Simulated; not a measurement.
# Zn3BAs: a trial structure relaxed, part 3 of 3

Where does this trial cell of Zn3BAs go when cell and atoms are let free?

DFT PBE, scalar-relativistic, plane waves, PAW. The steps go on from the part before.

## 5. Changed: mp_grid.grid [5, 5, 4], mixing.algorithm anderson, mixing.beta 0.05

File input.yaml:

```yaml
crystal:
  lattice:
    - [2.832917239, -2.8579155786, 0.0]
    - [2.832917239, 2.8579155786, 0.0]
    - [0.0, 0.0, 4.8593243332]
  atoms:
    - { symbol: Zn, position: [0.5, 0.0, 0.3722293884] }
    - { symbol: Zn, position: [0.0, 0.5, 0.6277706116] }
    - { symbol: Zn, position: [0.5, 0.5, 0.0] }
    - { symbol: B, position: [0.5, 0.5, 0.5] }
    - { symbol: As, position: [0.0, 0.0, 0.0] }
basis:
  ecutwfc: 420
kpoints:
  mp_grid: { grid: [5, 5, 4] }
hamiltonian:
  xc: pbe
scf:
  occupations: { method: gaussian, width: 0.1 }
  mixing: { algorithm: anderson, beta: 0.05 }
output:
  forces: true
  eigenvalues: true
  stress: true
```

Run with:

```
> dft run input.yaml --threads 1 --pin off --max-ram 2560MiB --backend cpu --events-out ev --progress --plain --runs-dir out
```

What it wrote, cut to the lines that bear on the results:

```text
Warning: RAYON_NUM_THREADS=1 ignored (pool sized by the plan → 1); use --threads N
[...]
Pseudopotentials: kind: paw
Pseudopotential: Zn, paw, valence charge 12, recommended cutoff 420 eV (normal), Zn.paw
Pseudopotential: B, paw, valence charge 3, recommended cutoff 420 eV (normal), B.paw
Pseudopotential: As, paw, valence charge 15, recommended cutoff 420 eV (normal), As.paw
Functional definition: PBE
[...]
Crystal: 5 atoms, lattice volume = 78.684 Å³
[...]
  atom   2  Zn     0.00000000    -0.00000000     0.08730776
  atom   3  Zn     0.00000000     0.00000000     0.00000000
  atom   4  B      0.00000000     0.00000000     0.00000000
  atom   5  As     0.00000000     0.00000000     0.00000000
[...]
--- Stress (GPa, compression-positive) ---
       -0.613332       0.000000       0.000000
        0.000000       0.001308       0.000000
        0.000000       0.000000       0.970869
  P = ⅓ Tr σ = 0.1196 GPa (1.196 kbar)
--- Band table (eV; the first three rows and the last of 27) ---
[...]
```

Wall time 15 s (1 thread of Intel Xeon at 2.50GHz (Skylake/Cascade Lake), shared host); peak memory 0.36 GiB.

```
    run     ending  energy change  pressure (GPa)  gap (eV)  force (eV/Å)  cycles     time
 step 4  converged              0             0.0      0.00          0.00       -  9.2 min
variant  converged  +8.1 meV/atom             0.1      0.00          0.09      14     15 s
```

Changing the k-point mesh and mixing moves the energy by +8.1 meV/atom, and the largest force goes from 0.00 to 0.09 eV/Å. Mixing only sets the path, so the shift comes from the other change. The energy is not variational in the mesh, so the sign tells nothing. The other settings changed steer the path, not the converged energy, so the shift is the mesh's. The variant is not converged in its settings.

## 6. Results

This closing draws on all 3 parts. Changes of volume or cell count from the first structure of part 1.

| quantity | value |
| --- | --- |
| symmetry at the end (tolerance 0.05 Å) | space group C222 (No. 21) |
| conventional cell | a = 5.666 Å, b = 5.716 Å, c = 4.859 Å, α = 90.00°, β = 90.00°, γ = 90.00° |
| volume | 15.74 Å³/atom |
| energy over the elements | +0.35 eV/atom |
| gap on the mesh | none (metal) |

In words: The space group C222 (No. 21) is kept, and the volume per atom shrinks by 5.8 % from the first guess. The formation energy is positive, so the separate elements lie lower. No finished test with a distortion of lower symmetry is shown, so the end may be a saddle point.
